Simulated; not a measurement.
# WH+ (septet): wave-function methods side by side at distance W1–H2 = 3.835 Å, def2-TZVPP

Aim: climb from Hartree-Fock through coupled cluster and multireference methods for WH+ (septet) at one geometry and basis, and see what each rung misses.

Computed with an electronic-structure code, Gaussian basis. Level: def2-TZVPP, core rule «outside noble gas», up to 4 orbitals frozen.

The runs, in order: UHF; CCSD(T) on ROHF; CCSD(T) on UHF; CCSDT(Q) on ROHF; CCSDT(Q) on UHF; CASSCF and MRCISD+Q, 6 electrons in 7 orbitals; CASSCF and NEVPT2, 6 electrons in 7 orbitals; Full CI in the symmetry of the determinant.

14 further runs of the same task are left out: 14 that didn't finish. Runs told in other sessions of the task aren't counted.

## (1) The system

The geometry derives from a PBE0/def2-TZVP stationary point (not a proven minimum). One bond is set to the value named and the two fragments are kept rigid. No spin-orbit coupling is included. Elements past krypton take def2 core potentials.

2 atoms, charge 1, spin multiplicity 7.

Atoms are counted from 1 here; the program's logs count them from 0.

No contacts short enough for the rule that draws bonds.

As a file:

```xyz
2
HW
W     0.0000    0.0000    0.0000
H     0.0000    0.0000    3.8350
```

In the tables R marks a restricted open-shell determinant and U an unrestricted one; 'valence' is the active space of 6 electrons in 7 orbitals; energies count from the table's Hartree-Fock row.

## (2) UHF

in.yaml reads:

```yaml
crystal:
  periodic: [false, false, false]
  atoms:
    - {symbol: W, position_ang: [0.000000, 0.000000, 0.000000]}
    - {symbol: H, position_ang: [0.000000, 0.000000, 3.835000]}
basis:
  gaussian: {orbitals: def2-TZVPP}
total_charge: 1
magnetization: {spin_polarized: true, initial_magnetization: 6}
hamiltonian: {xc: hf}
output: {orbitals: {seedname: orbitals}}
```

Command:

```bash
$ dft run in.yaml --threads 1 --pin off --events-out ev --progress --plain --max-ram 4096MiB --backend cpu
```

The log of the run:

```text
Functional definition: HF
  name "HF"
  cite "Fock, Z. Phys. 61, 126 (1930) doi:10.1007/BF01340294"
  parent pbe
  exchange = exact_x
  correlation = 0
581 factors; their error is unknown
mean field evaluation 1: about -1805.9790 eV, gradient 1.9e1 eV
mean field evaluation 2: about -1810.6842 eV, gradient 1.5e1 eV
mean field evaluation 4: about -1812.3056 eV, gradient 1.5e0 eV
mean field evaluation 8: about -1812.3224 eV, gradient 1.4e-1 eV
mean field evaluation 16: about -1812.3712 eV, gradient 9.8e-4 eV
mean field evaluation 32: about -1812.3653 eV, gradient 6.3e-2 eV
mean field evaluation 64: about -1812.3622 eV, gradient 1.4e-2 eV
mean field evaluation 96: about -1812.3577 eV, gradient 4.6e-2 eV
mean field evaluation 128: about -1811.8909 eV, gradient 1.1e-1 eV
mean field evaluation 160: about -1812.3557 eV, gradient 8.5e-1 eV
mean field evaluation 192: about -1812.3223 eV, gradient 1.4e-1 eV
mean field -1812.37116989 eV, -66.6034120243 hartree, gradient 2.7e-6 eV, S^2 12.005087; 6 other end points of the search recorded, 0 dependent functions left out
reference -1812.37116989 eV, -66.6034120243 hartree; 10, 4 occupied and 60, 66 virtual orbitals, 581 factors
Total energy: -1812.37116989 eV, -66.6034120243 hartree
```

Run time: 1.9 s. Hardware: 1 thread of AMD EPYC 7R13, shared host.

From the report: ⟨S²⟩ of the determinant 12.005 (pure septet: 12.00).

## (3) CCSD(T) on ROHF

Edit in.yaml of step 2 so:

```diff
@@ -8,4 +8,3 @@
 total_charge: 1
-magnetization: {spin_polarized: true, initial_magnetization: 6}
-hamiltonian: {xc: hf}
-output: {orbitals: {seedname: orbitals}}
+magnetization: {spin_polarized: false, initial_magnetization: 6}
+correlation: {method: ccsd_t, electrons: outside_noble_gas}
```

The command is unchanged.

The log of the run, shortened:

```text
Functional definition: HF
  name "HF"
  cite "Fock, Z. Phys. 61, 126 (1930) doi:10.1007/BF01340294"
  parent pbe
[...]
433 factors; integrals over basis functions are off by at most 8.8e-4 eV
[...]
mean field -1812.21928337 eV, -66.5978302975 hartree, gradient 6.2e-7 eV, S^2 12.000000; 21 other end points of the search recorded, 0 dependent functions left out
[...]
determinant -1812.21928337 eV, -66.5978302975 hartree, with singles and doubles -1813.74726688 eV, -66.6539826559 hartree
determinant -1812.20900038 eV, -66.5974524044 hartree, with singles and doubles -1813.73366173 eV, -66.6534826758 hartree
determinant -1812.20767147 eV, -66.5974035681 hartree, with singles and doubles -1813.73238851 eV, -66.6534358858 hartree
determinant -1812.20712980 eV, -66.5973836620 hartree, with singles and doubles -1813.73254926 eV, -66.6534417933 hartree
[...]
determinant -1812.20900038 eV, -66.5974524044 hartree, with singles and doubles -1813.72752730 eV, -66.6532572394 hartree
determinant -1812.20767147 eV, -66.5974035681 hartree, with singles and doubles -1813.72624310 eV, -66.6532100461 hartree
determinant -1812.20712980 eV, -66.5973836620 hartree, with singles and doubles -1813.72628516 eV, -66.6532115918 hartree
determinant -1811.77632699 eV, -66.5815519509 hartree, with singles and doubles -1813.41751255 eV, -66.6418644075 hartree
4 core orbitals not correlated: weight in the atoms' cores, before any rotation towards them, 1.000 or more for the frozen orbitals, at most 0.000 for the correlated occupied ones
reference -1812.21928337 eV, -66.5978302975 hartree; 6, 0 occupied and 60, 66 virtual orbitals, 433 factors
second order -1.32278352 eV of doubles, -0.00000294 eV of singles
cycle   1  -1.52166733 eV  change    1.7e-7 eV  update   2.2e-6
perturbative correction -0.02615072 eV, -0.0009610211 hartree
Total energy: -1813.76710142 eV, -66.6547115615 hartree
```

Wall time 12 s (1 thread of AMD EPYC 7R13, shared host); peak memory 0.26 GiB.

From the report: correlation -1.5478 eV; T1 0.013; largest double amplitude 0.03.

## (4) CCSD(T) on UHF

Edit in.yaml of step 3 so:

```diff
@@ -8,3 +8,3 @@
 total_charge: 1
-magnetization: {spin_polarized: false, initial_magnetization: 6}
+magnetization: {spin_polarized: true, initial_magnetization: 6}
 correlation: {method: ccsd_t, electrons: outside_noble_gas}
```

Same command.

The log of the run, shortened:

```text
Functional definition: HF
  name "HF"
  cite "Fock, Z. Phys. 61, 126 (1930) doi:10.1007/BF01340294"
  parent pbe
[...]
433 factors; integrals over basis functions are off by at most 8.8e-4 eV
[...]
mean field -1812.37117898 eV, -66.6034123582 hartree, gradient 1.9e-6 eV, S^2 12.005087; 21 other end points of the search recorded, 0 dependent functions left out
determinant -1812.37117898 eV, -66.6034123582 hartree, with singles and doubles -1813.88770375 eV, -66.6591436154 hartree
determinant -1812.35769666 eV, -66.6029168920 hartree, with singles and doubles -1813.87074443 eV, -66.6585203721 hartree
determinant -1812.35631758 eV, -66.6028662118 hartree, with singles and doubles -1813.86945566 eV, -66.6584730104 hartree
determinant -1811.88831225 eV, -66.5856673330 hartree, with singles and doubles -1813.53507090 eV, -66.6461845974 hartree
determinant -1812.37117898 eV, -66.6034123582 hartree, with singles and doubles -1813.88150529 eV, -66.6589158263 hartree
determinant -1812.35769666 eV, -66.6029168920 hartree, with singles and doubles -1813.86477551 eV, -66.6583010183 hartree
determinant -1812.35631758 eV, -66.6028662118 hartree, with singles and doubles -1813.86344377 eV, -66.6582520776 hartree
determinant -1811.88831225 eV, -66.5856673330 hartree, with singles and doubles -1813.51934192 eV, -66.6456065682 hartree
4 core orbitals not correlated: weight in the atoms' cores, before any rotation towards them, 0.999 or more for the frozen orbitals, at most 0.000 for the correlated occupied ones
reference -1812.37117898 eV, -66.6034123582 hartree; 6, 0 occupied and 60, 66 virtual orbitals, 433 factors
second order -1.31274626 eV of doubles, -0.00000000 eV of singles
cycle   1  -1.51032617 eV  change    1.4e-7 eV  update   3.3e-6
perturbative correction -0.02575089 eV, -0.0009463278 hartree
Total energy: -1813.90725604 eV, -66.6598621490 hartree
```

Run time: 10 s. Hardware: 1 thread of AMD EPYC 7R13, shared host; peak memory 0.26 GiB.

From the report: ⟨S²⟩ of the determinant 12.005 (pure septet: 12.00); correlation -1.5361 eV; T1 0.013; largest double amplitude 0.03.

## (5) CCSDT(Q) on ROHF

Edit in.yaml of step 4 so:

```diff
@@ -8,3 +8,3 @@
 total_charge: 1
-magnetization: {spin_polarized: true, initial_magnetization: 6}
-correlation: {method: ccsd_t, electrons: outside_noble_gas}
+magnetization: {spin_polarized: false, initial_magnetization: 6}
+correlation: {method: ccsdt_q, electrons: outside_noble_gas}
```

Command:

```bash
$ dft run in.yaml --threads 2 --pin off --events-out ev --progress --plain --max-ram 24576MiB --backend cuda --devices 0, --max-vram 18GiB
```

The log of the run, shortened:

```text
Functional definition: HF
  name "HF"
  cite "Fock, Z. Phys. 61, 126 (1930) doi:10.1007/BF01340294"
  parent pbe
[...]
736 factors; integrals over basis functions are off by at most 2.6e-7 eV
[...]
mean field -1812.21930679 eV, -66.5978311581 hartree, gradient 2.0e-9 eV, S^2 12.000000; 21 other end points of the search recorded, 0 dependent functions left out
[...]
determinant -1812.21930679 eV, -66.5978311581 hartree, with singles and doubles -1813.74728788 eV, -66.6539834274 hartree
determinant -1812.20902325 eV, -66.5974532452 hartree, with singles and doubles -1813.73368164 eV, -66.6534834074 hartree
determinant -1812.20769885 eV, -66.5974045743 hartree, with singles and doubles -1813.73241296 eV, -66.6534367844 hartree
determinant -1812.20715692 eV, -66.5973846587 hartree, with singles and doubles -1813.73257416 eV, -66.6534427082 hartree
[...]
determinant -1812.20902325 eV, -66.5974532452 hartree, with singles and doubles -1813.72754755 eV, -66.6532579837 hartree
determinant -1812.20769885 eV, -66.5974045743 hartree, with singles and doubles -1813.72626791 eV, -66.6532109578 hartree
determinant -1812.20715692 eV, -66.5973846587 hartree, with singles and doubles -1813.72630970 eV, -66.6532124936 hartree
determinant -1811.77635280 eV, -66.5815528992 hartree, with singles and doubles -1813.41753627 eV, -66.6418652795 hartree
4 core orbitals not correlated: weight in the atoms' cores, before any rotation towards them, 1.000 or more for the frozen orbitals, at most 0.000 for the correlated occupied ones
reference -1812.21930679 eV, -66.5978311581 hartree; 6, 0 occupied and 60, 66 virtual orbitals, 736 factors
second order -1.32277976 eV of doubles, -0.00000294 eV of singles
cycle   1  -1.48597521 eV  change   -1.6e-1 eV  update   2.7e-2
[...]
cycle  16  -1.55238605 eV  change   -1.5e-7 eV  update   3.6e-7
perturbative correction -0.00028223 eV, -0.0000103719 hartree
Total energy: -1813.77197507 eV, -66.6548906652 hartree
```

It took 8.5 s on 1 × H100 (card shared with other runs) with 2 threads of AMD EPYC 7R13, shared host; peak host memory 0.82 GiB.

From the report: correlation -1.5527 eV; T1 0.013; largest double amplitude 0.03.

## (6) CCSDT(Q) on UHF

Edit in.yaml of step 5 so:

```diff
@@ -8,3 +8,3 @@
 total_charge: 1
-magnetization: {spin_polarized: false, initial_magnetization: 6}
+magnetization: {spin_polarized: true, initial_magnetization: 6}
 correlation: {method: ccsdt_q, electrons: outside_noble_gas}
```

Launched as before.

The log of the run, shortened:

```text
Functional definition: HF
  name "HF"
  cite "Fock, Z. Phys. 61, 126 (1930) doi:10.1007/BF01340294"
  parent pbe
[...]
736 factors; integrals over basis functions are off by at most 2.6e-7 eV
[...]
mean field -1812.37120233 eV, -66.6034132163 hartree, gradient 1.9e-6 eV, S^2 12.005087; 21 other end points of the search recorded, 0 dependent functions left out
determinant -1812.37120233 eV, -66.6034132163 hartree, with singles and doubles -1813.88772358 eV, -66.6591443443 hartree
determinant -1812.35771957 eV, -66.6029177339 hartree, with singles and doubles -1813.87076424 eV, -66.6585211002 hartree
determinant -1812.35634497 eV, -66.6028672183 hartree, with singles and doubles -1813.86948006 eV, -66.6584739074 hartree
determinant -1811.88833774 eV, -66.5856682700 hartree, with singles and doubles -1813.53509392 eV, -66.6461854433 hartree
determinant -1812.37120233 eV, -66.6034132163 hartree, with singles and doubles -1813.88152625 eV, -66.6589165965 hartree
determinant -1812.35771957 eV, -66.6029177339 hartree, with singles and doubles -1813.86479568 eV, -66.6583017595 hartree
determinant -1812.35634497 eV, -66.6028672183 hartree, with singles and doubles -1813.86346839 eV, -66.6582529826 hartree
determinant -1811.88833774 eV, -66.5856682700 hartree, with singles and doubles -1813.51936540 eV, -66.6456074309 hartree
4 core orbitals not correlated: weight in the atoms' cores, before any rotation towards them, 0.999 or more for the frozen orbitals, at most 0.000 for the correlated occupied ones
reference -1812.37120233 eV, -66.6034132163 hartree; 6, 0 occupied and 60, 66 virtual orbitals, 736 factors
second order -1.31274250 eV of doubles, -0.00000000 eV of singles
cycle   1  -1.47485976 eV  change   -1.6e-1 eV  update   2.7e-2
[...]
cycle  15  -1.54055149 eV  change    6.2e-7 eV  update   6.5e-7
perturbative correction -0.00027130 eV, -0.0000099702 hartree
Total energy: -1813.91202512 eV, -66.6600374094 hartree
```

It took 7.5 s on 1 × H100 (card shared with other runs) with 2 threads of AMD EPYC 7R13, shared host; peak host memory 0.81 GiB.

From the report: ⟨S²⟩ of the determinant 12.005 (pure septet: 12.00); correlation -1.5408 eV; T1 0.013; largest double amplitude 0.03.

(Part 1 of 2 ends here.)
